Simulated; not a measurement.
**Hf: stress in a strained cell**

Hf is deformed so: zz strain of +1 %. What stress and forces result, by LAPW, PAW and all-electron datasets made for the crystal?

Method: DFT PBE, scalar-relativistic.

## Step 1: Starting point

Symmetry: Im-3m, No. 229, cubic system. The conventional cell has a = 3.610 Å, b = 3.610 Å, c = 3.610 Å, α = 90.00°, β = 90.00°, γ = 90.00°. Around Hf (site symmetry m-3m) lie 8 Hf at 3.13 Å.

Structure file:

```
Hf
1.0
    -1.80500    1.80500    1.80500
     1.80500   -1.80500    1.80500
     1.80500    1.80500   -1.80500
Hf
1
Direct
  0.00000 0.00000 0.00000
```

## Step 2: After the deformation

Space group Im-3m before, I4/mmm after.

## Step 3: All-electron LAPW

Contents of input.yaml:

```yaml
crystal:
  lattice:
    - [-1.805, 1.805, 1.82305]
    - [1.805, -1.805, 1.82305]
    - [1.805, 1.805, -1.82305]
  atoms:
    - { symbol: Hf, position: [0.0, 0.0, 0.0] }
kpoints:
  mp_grid: { grid: [14, 14, 14] }
  band_path:
    path:
      - [0.0, 0.0, 0.0]
      - [0.0, 0.0, 0.5]
      - [0.25, 0.25, 0.25]
      - [0.0, 0.5, 0.0]
      - [0.0, 0.0, 0.0]
      - [0.5, 0.5, -0.5]
      - [0.4950740124, 0.5049259876, -0.4950740124]
      - [-0.4950740124, 0.4950740124, 0.4950740124]
      - [0.0, 0.0, 0.0]
    npoints: 5
scf:
  occupations: { method: fermi_dirac, width: 0.05 }
hamiltonian:
  xc: pbe
  pseudopotentials: { kind: all_electron, lapw: { basis_error: 0.0005 } }
output:
  forces: true
  stress: true
  eigenvalues: true
```

On the command line:

```bash
$ dft run input.yaml --threads 1 --pin off --max-ram 3072MiB --backend cpu --events-out ev --progress --plain --runs-dir out
```

What it wrote (excerpt; [...] marks lines left out):

```text
LAPW: plane waves up to 7.750 Å⁻¹, error target 5.0e-4 eV per atom; small_component_spin mean_spin; Hf in spheres of 1.568 Å, 36 of its electrons in bands, Dirac shells []
[...]
Pseudopotentials: kind: all_electron
Pseudopotential: Hf, LAPW, valence charge 36, Koelling and Harmon's equation, gaussian nucleus
Functional definition: PBE
[...]
Crystal: 1 atoms, lattice volume = 23.758 Å³
Basis set: ecut = 228.826653781721 eV, 185 PW (Γ), exchange–correlation at level 2
Bands: 22, of which v1, the nominal top of the filled ones, is band 18 counted from 1 (17 counted from 0)
Symmetry: 16 space group operations
Space group: I4/mmm (ITA 139), of the structure as read, at distance tolerance 2.9e-5 Å
k-points: 244 of 2744
[...]
SCF iter   1: F=—  HF=-410250.155247 eV  |F-HF|=—  |Δ(HF+E_count)|=         —  Δρ=2.01e-2  dr2=8.83e-2  ethr=2.44e-4  ⟨swp⟩=2.8  Hψ=34018  notcnv=0
[...]
SCF iter   8: F=-410250.046747 eV  HF=-410250.046747 eV  |F-HF|=8.15e-10  |Δ(HF+E_count)|=   5.40e-8  Δρ=1.10e-5  dr2=1.69e-8  ethr=2.26e-9  ⟨swp⟩=2.0  Hψ=16201  notcnv=0
[...]
NSCF: frozen V_eff on 41 k-points
SCF converged after 8 iterations
Free energy (F): -410250.046747 eV
[...]
E sigma→0 (E₀):  -410250.037792 eV
Entropy (-TS):   -0.017910 eV (-17.910 meV/atom)
Fermi energy:    18.588421 eV
[...]
--- Forces (eV/Å), atoms counted from 1 ---
  atom   1  Hf    -0.00000000     0.00000000     0.00000000
[...]
--- Stress (GPa, compression-positive) ---
       -5.893363      -0.000000       0.000000
       -0.000000      -5.893363       0.000000
        0.000000       0.000000      -5.313545
  P = ⅓ Tr σ = -5.7001 GPa (-57.001 kbar)
--- Band table (eV; the first three rows and the last of 244) ---
  k-point 0: bands = ["-182.5641", "-182.5639", "-182.5638", "-182.5628", "-182.5628", "-43.1293", "-11.4459", "-11.4459", "-11.4459", "6.8989", "6.8991", "6.8991", "6.9581", "6.9596", "6.9596", "6.9841", "11.7558", "20.0283", "20.0283", "20.1303", "22.6027", "22.7428"]
[...]
```

It took 24 s on 1 thread of Arm Neoverse V2, shared host; peak memory 0.46 GiB.

This run gives: pressure -5.70 GPa; no gap.

## Step 4: PAW with frozen cores

Contents of input.yaml:

```yaml
crystal:
  lattice:
    - [-1.805, 1.805, 1.82305]
    - [1.805, -1.805, 1.82305]
    - [1.805, 1.805, -1.82305]
  atoms:
    - { symbol: Hf, position: [0.0, 0.0, 0.0] }
kpoints:
  mp_grid: { grid: [14, 14, 14] }
scf:
  occupations: { method: fermi_dirac, width: 0.05 }
hamiltonian:
  xc: pbe
  pseudopotentials: { kind: paw }
output:
  forces: true
  stress: true
  eigenvalues: true
  efg: { contact_densities: true }
```

On the command line:

```bash
$ dft run input.yaml --threads 1 --pin off --max-ram 3072MiB --backend cpu --events-out ev --progress --plain --runs-dir out
```

What it wrote (excerpt; [...] marks lines left out):

```text
Hf: output.efg is read without spin–orbit coupling, which moves field gradients at and beside such atoms by some per cent and up to a factor of two; PAW files take it under magnetization.noncollinear and magnetization.spin_orbit
[...]
Pseudopotentials: kind: paw
Pseudopotential: Hf, paw, valence charge 26, recommended cutoff 420 eV (normal)
[... 1 set-up line as earlier in the session ...]
[...]
Crystal: 1 atoms, lattice volume = 23.758 Å³
Basis set: ecut = 420 eV, 459 PW (Γ), exchange–correlation on 48×48×48 points (8 copies of the dense FFT grid, shifted against one another)
Bands: 17, of which v1, the nominal top of the filled ones, is band 13 counted from 1 (12 counted from 0)
[... 2 set-up lines as earlier in the session ...]
k-points: 244 of 2744
[...]
SCF converged after 6 iterations
Free energy (F): -15721.163175 eV
[...]
E sigma→0 (E₀):  -15721.154216 eV
Entropy (-TS):   -0.017917 eV (-17.917 meV/atom)
Fermi energy:    18.291772 eV
[...]
--- Forces (eV/Å), atoms counted from 1 ---
  atom   1  Hf     0.00000000    -0.00000000    -0.00000000
[...]
--- Stress (GPa, compression-positive) ---
       -5.905164      -0.000000       0.000000
       -0.000000      -5.905164       0.000000
        0.000000       0.000000      -5.323751
  P = ⅓ Tr σ = -5.7114 GPa (-57.114 kbar)
--- PAW observables at the nuclei: V_zz in 10²¹ V/m², potentials from the cell's mean, atoms counted from 1 ---
  atom   1  Hf V_zz =    +0.086665   η = 0.0000   by run symmetry: allowed
            electrostatic potential = -14182.043783 V   contact ρ = 7528663.118847 e/Å³
--- Band table (eV; the first three rows and the last of 244) ---
  k-point 0: bands = ["-43.4209", "-11.7409", "-11.7409", "-11.7408", "6.6093", "6.6095", "6.6095", "6.6687", "6.6702", "6.6702", "6.6943", "11.4593", "19.7322", "19.7322", "19.8342", "22.3072", "22.4474"]
[...]
```

It took 5 s on 1 thread of Arm Neoverse V2, shared host; peak memory 0.41 GiB.

In short: pressure -5.71 GPa; no gap; Vzz Hf 0.09 (η = 0.00) (10²¹ V/m²).

## Step 5: Datasets made for this crystal

input.yaml, as its differences from that of step 4:

```diff
@@ -13,3 +13,3 @@
   xc: pbe
-  pseudopotentials: { kind: paw }
+  pseudopotentials: { kind: all_electron, datasets: crystal }
 output:
```

On the command line:

```bash
$ dft run input.yaml --threads 1 --pin off --max-ram 3072MiB --backend cpu --events-out ev --progress --plain --runs-dir out
```

What it wrote (excerpt; [...] marks lines left out):

```text
[...]
band count auto-derived: 18 (N_el = 26.0; filled up to band 13; 17 by the electrons, moments and atoms)
Hf: output.efg is read without spin–orbit coupling, which moves field gradients at and beside such atoms by some per cent and up to a factor of two; PAW files take it under magnetization.noncollinear and magnetization.spin_orbit
[...]
[... 1 set-up line as earlier in the session ...]
Pseudopotential: Hf, paw, valence charge 26, recommended cutoff 400 eV (normal), Koelling and Harmon's equation, gaussian nucleus
[... 1 set-up line as earlier in the session ...]
[...]
Crystal: 1 atoms, lattice volume = 23.758 Å³
Basis set: ecut = 400 eV, 429 PW (Γ), exchange–correlation on 48×48×48 points (8 copies of the dense FFT grid, shifted against one another)
Bands: 18, of which v1, the nominal top of the filled ones, is band 13 counted from 1 (12 counted from 0)
[... 1 set-up line as earlier in the session ...]
[...]
Fermi energy:    18.588423 eV
[...]
  The terms above E_closure are by the made datasets' own strengths, without shells solved beside the bands.
--- Forces (eV/Å), atoms counted from 1 ---
  atom   1  Hf    -0.00000000     0.00000000     0.00000000
[...]
--- Stress (GPa, compression-positive) ---
       -5.893839       0.000000       0.000000
        0.000000      -5.893839      -0.000000
        0.000000      -0.000000      -5.313830
  P = ⅓ Tr σ = -5.7005 GPa (-57.005 kbar)
--- PAW observables at the nuclei: V_zz in 10²¹ V/m², potentials from the cell's mean, atoms counted from 1 ---
  atom   1  Hf V_zz =    +0.090281   η = 0.0000   by run symmetry: allowed
            electrostatic potential = -14182.021794 V   contact ρ = 7525258.928059 e/Å³
--- Band table (eV; the first three rows and the last of 244) ---
  k-point 0: bands = ["-43.1293", "-11.4458", "-11.4458", "-11.4458", "6.8990", "6.8993", "6.8993", "6.9582", "6.9597", "6.9597", "6.9841", "11.7558", "20.0284", "20.0284", "20.1304", "22.6027"]
[...]
```

Run time: 17 s. Hardware: 1 thread of Arm Neoverse V2, shared host; peak memory 0.62 GiB.

In short: pressure -5.70 GPa; no gap; Vzz Hf 0.09 (η = 0.00) (10²¹ V/m²).

## Step 6: Stress and forces compared

Stress (GPa, compression positive):

```tsv
method	xx	yy	zz	yz	xz	xy
LAPW	-5.89	-5.89	-5.31	0.00	0.00	0.00
PAW	-5.91	-5.91	-5.32	0.00	0.00	0.00
crystal datasets	-5.89	-5.89	-5.31	0.00	0.00	0.00
```

| method | pressure (GPa) | Vzz Hf (10²¹ V/m²) | SCF cycles, all passes |
| --- | --- | --- | --- |
| LAPW | -5.70 | – | 8 |
| PAW | -5.71 | 0.09 | 6 |
| crystal datasets | -5.70 | 0.09 | 9 |

## Step 7: Outcome

| quantity | value |
| --- | --- |
| pressure | LAPW -5.70, PAW -5.71, crystal datasets -5.70 GPa |
| largest shear or deviatoric stress (LAPW) | 0.39 GPa |

In words: The largest part of the stress beyond the pressure is 0.39 GPa in size, in the zz component. No run of the undeformed cell stands beside it, so the pressure holds what the given cell had before the change. PAW: stress within 0.01 GPa of LAPW. Crystal datasets: stress within 0.01 GPa of LAPW. Spin-orbit coupling is left out, though the cell holds Hf; in elements this heavy it can shift bands and gaps by tenths of an eV.
